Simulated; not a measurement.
**GaH5OSi: trial inputs and their diagnosis**

Aim: try 3 inputs for GaH5OSi as typed, read how each ends, and find what has to change.

The runs use an electronic-structure code, Gaussian basis; the settings change from run to run.

## Step 1: The geometry

The structure was relaxed beforehand with PBE0-D4 in a triple-zeta def2 set.

8 atoms, charge 0, spin multiplicity 1.

Atoms are counted from 1 here; the program's logs count them from 0.

Bond lengths: Si1–O2 1.629 Å, Si1–H4 1.492 Å, Si1–H5 1.488 Å, Si1–H6 1.488 Å, O2–Ga3 1.785 Å, Ga3–H7 1.555 Å, Ga3–H8 1.560 Å. Angles: O2–Si1–H4 111.4°, O2–Si1–H5 110.0°, O2–Si1–H6 110.0°, H4–Si1–H5 108.4°, H4–Si1–H6 108.4°, H5–Si1–H6 108.7°, Si1–O2–Ga3 139.3°, O2–Ga3–H7 113.8°, O2–Ga3–H8 116.0°, H7–Ga3–H8 130.2°.

## Step 2: Attempt 1

File in.yaml:

```yaml
crystal:
  periodic: [false, false, false]
  atoms:
    - {symbol: Si, position_ang: [-0.737425, 1.063965, -0.430255]}
    - {symbol: O, position_ang: [0.574871, 0.286270, 0.142357]}
    - {symbol: Ga, position_ang: [1.078612, -1.364926, 0.596177]}
    - {symbol: H, position_ang: [-1.875892, 0.124105, -0.648002]}
    - {symbol: H, position_ang: [-0.414931, 1.717695, -1.727164]}
    - {symbol: H, position_ang: [-1.170827, 2.108796, 0.536098]}
    - {symbol: H, position_ang: [2.547488, -1.457217, 1.099353]}
    - {symbol: H, position_ang: [-0.001887, -2.478687, 0.431436]}
basis:
  gaussian: {orbitals: def2-SVP, final_grid: {core_spheres: 1, valence_spheres: 1, degree: 3}}
hamiltonian: {xc: {name: r2SCAN}}
output: {forces: true}
```

Run with:

```bash
dft run in.yaml --threads 4 --pin off --events-out ev --progress --plain --max-ram 10444MiB
```

Output, cut to the lines that bear on the results:

```text
Functional definition: r2SCAN
  name "r2SCAN"
  cite "Furness, Kaplan, Ning, Perdew & Sun, J. Phys. Chem. Lett. 11, 8208 (2020) doi:10.1021/acs.jpclett.0c02405"
  cite "Furness, Kaplan, Ning, Perdew & Sun, J. Phys. Chem. Lett. 11, 9248 (2020) doi:10.1021/acs.jpclett.0c03077"
  parent r2scan
[...]
984 factors; their error is unknown
[...]
a density is far from that of the atoms, so the factors are made again for it
990 factors; integrals over basis functions are off by at most 3.5e-4 eV
[...]
mean field -62549.84732781 eV, -2298.6644914878 hartree, gradient 2.2e-6 eV, S^2 0.000000; 0 other end points of the search recorded, 0 dependent functions left out
[...]
reference -62549.84737199 eV, -2298.6644931115 hartree; 29, 29 occupied and 60, 60 virtual orbitals, 990 factors
Total energy: -62549.84737199 eV, -2298.6644931115 hartree
Atom 0 at    -0.737425     1.063965    -0.430255 Å, force     9.445139   -18.028374     6.227555 eV/Å
Atom 1 at     0.574871     0.286270     0.142357 Å, force   -10.662497    24.772690    -7.902584 eV/Å
Atom 2 at     1.078612    -1.364926     0.596177 Å, force    -6.313745   -18.199618     1.040864 eV/Å
Atom 3 at    -1.875892     0.124105    -0.648002 Å, force     4.172125     2.519494     1.012022 eV/Å
Atom 4 at    -0.414931     1.717695    -1.727164 Å, force     1.206873    -1.275042    -2.684041 eV/Å
Atom 5 at    -1.170827     2.108796     0.536098 Å, force    -0.822786    -0.253525     3.120695 eV/Å
Atom 6 at     2.547488    -1.457217     1.099353 Å, force    -4.481495     0.209364    -1.504316 eV/Å
Atom 7 at    -0.001887    -2.478687     0.431436 Å, force     7.456385    10.255010     0.689806 eV/Å
Dipole moment:    -0.004418    -0.301464     0.049082 e Å
```

Wall time 7.5 s (4 threads of Arm Neoverse V2, shared host).

**Diagnosis.** The run converged, but a converged run isn't a right one. The integration grid is far too coarse. Its energy carries the error of the grid. Cure: drop final_grid and take the default grid.

## Step 3: Attempt 2

File in.yaml:

```yaml
crystal:
  periodic: [false, false, false]
  atoms:
    - {symbol: Si, position_ang: [-0.607268, 1.014039, -0.454520]}
    - {symbol: O, position_ang: [0.615904, 0.126379, 0.091027]}
    - {symbol: Ga, position_ang: [1.080022, -1.327120, 0.790224]}
    - {symbol: H, position_ang: [-1.739688, 0.218262, -0.634565]}
    - {symbol: H, position_ang: [-0.385389, 1.794345, -1.634014]}
    - {symbol: H, position_ang: [-1.187763, 2.089399, 0.487390]}
    - {symbol: H, position_ang: [2.347070, -1.400019, 1.028108]}
    - {symbol: H, position_ang: [-0.043258, -2.438836, 0.469870]}
basis:
  gaussian: {orbitals: aug-pcseg-2, final_grid: {core_spheres: 1, valence_spheres: 1, degree: 3}}
total_charge: 1
magnetization: {spin_polarized: true, initial_magnetization: 1}
hamiltonian: {xc: {name: r2SCAN}}
```

The command is unchanged.

Output:

```text
Functional definition: r2SCAN
  name "r2SCAN"
  cite "Furness, Kaplan, Ning, Perdew & Sun, J. Phys. Chem. Lett. 11, 8208 (2020) doi:10.1021/acs.jpclett.0c02405"
  cite "Furness, Kaplan, Ning, Perdew & Sun, J. Phys. Chem. Lett. 11, 9248 (2020) doi:10.1021/acs.jpclett.0c03077"
  parent r2scan
  parameter k0 = 0.174
  parameter k1 = 0.065
  parameter a1 = 4.9479
  exchange = r2scan_x(k0 = k0, k1 = k1, a1 = a1)
  correlation = r2scan_c
1282 factors; their error is unknown
mean field evaluation 1: about -62354.6706 eV, gradient 7.3e1 eV
mean field evaluation 2: about -62172.3940 eV, gradient 1.6e2 eV
mean field evaluation 4: about -62371.3264 eV, gradient 1.6e1 eV
mean field evaluation 8: about -62374.3579 eV, gradient 2.7e0 eV
mean field evaluation 16: about -62577.9355 eV, gradient 1.3e2 eV
mean field evaluation 32: about -62756.9388 eV, gradient 2.5e0 eV
mean field evaluation 64: about -62743.4122 eV, gradient 2.1e1 eV
mean field evaluation 96: about -62759.1243 eV, gradient 3.8e1 eV
mean field evaluation 128: about -62678.2345 eV, gradient 1.2e2 eV
mean field evaluation 160: about -62769.9160 eV, gradient 1.1e0 eV
a density is far from that of the atoms, so the factors are made again for it
2580 factors; integrals over basis functions are off by at most 7.1e-5 eV
mean field evaluation 192: about -62759.5674 eV, gradient 2.3e1 eV
Error: SIGTERM received: run cancelled behind 217 evaluations of the mean field
```

Run time: 91 s. Hardware: 4 threads of Arm Neoverse V2, shared host.

**Diagnosis.** The clock ran out, after 217 evaluations of the mean field. Look at the input: basis.gaussian.final_grid.core_spheres is 1; basis.gaussian.final_grid.valence_spheres is 1; basis.gaussian.final_grid.degree is 3. The integration grid is far too coarse, so the exchange-correlation terms carry numerical noise. Remedy: use a finer grid. The input also asks for charge 1 and multiplicity 2, not those of the species named; set them back first. Its coordinates are also moved off the relaxed structure.

## Step 4: Attempt 3

File in.yaml:

```yaml
crystal:
  periodic: [false, false, false]
  atoms:
    - {symbol: Si, position_ang: [-0.737425, 1.063965, -0.430255]}
    - {symbol: O, position_ang: [0.574871, 0.286270, 0.142357]}
    - {symbol: Ga, position_ang: [1.078612, -1.364926, 0.596177]}
    - {symbol: H, position_ang: [-1.875892, 0.124105, -0.648002]}
    - {symbol: H, position_ang: [-0.414931, 1.717695, -1.727164]}
    - {symbol: H, position_ang: [-1.170827, 2.108796, 0.536098]}
    - {symbol: H, position_ang: [2.547488, -1.457217, 1.099353]}
    - {symbol: H, position_ang: [-0.001887, -2.478687, 0.431436]}
basis:
  gaussian: {orbitals: cc-pVTZ-DK, nuclear_model: gaussian}
magnetization: {spin_polarized: true, initial_magnetization: 1}
hamiltonian: {xc: {name: revPBE0}, dispersion: d4}
output: {forces: true}
```

Launched as before.

Output:

```text
Error: a molecule whose nuclei and cores have a total charge of 58 cannot have a net charge of 0 together with 1 unpaired electrons
```

Run time: 0.05 s. Hardware: 4 threads of Arm Neoverse V2, shared host.

Diagnosis: The program refused the input. The number of unpaired electrons doesn't fit the electron count. Fix: make charge and initial_magnetization agree: an even electron count takes an even number of unpaired electrons.

## Step 5: How the tries ended

| attempt | level | ended | cause | time |
| --- | --- | --- | --- | --- |
| 1 | r2SCAN/def2-SVP | converged | the integration grid is far too coarse | 7.5 s |
| 2 | r2SCAN/aug-pcseg-2 | timeout | the time limit | 91 s |
| 3 | revPBE0/cc-pVTZ-DK | refused | the number of unpaired electrons doesn't fit the electron count | 0.05 s |

1 converged, 1 timeout, 1 refused. A refusal costs next to no computing time. The dangerous case is the input that converges on a wrong geometry, charge, spin, basis or grid: often only a look at the input shows it.
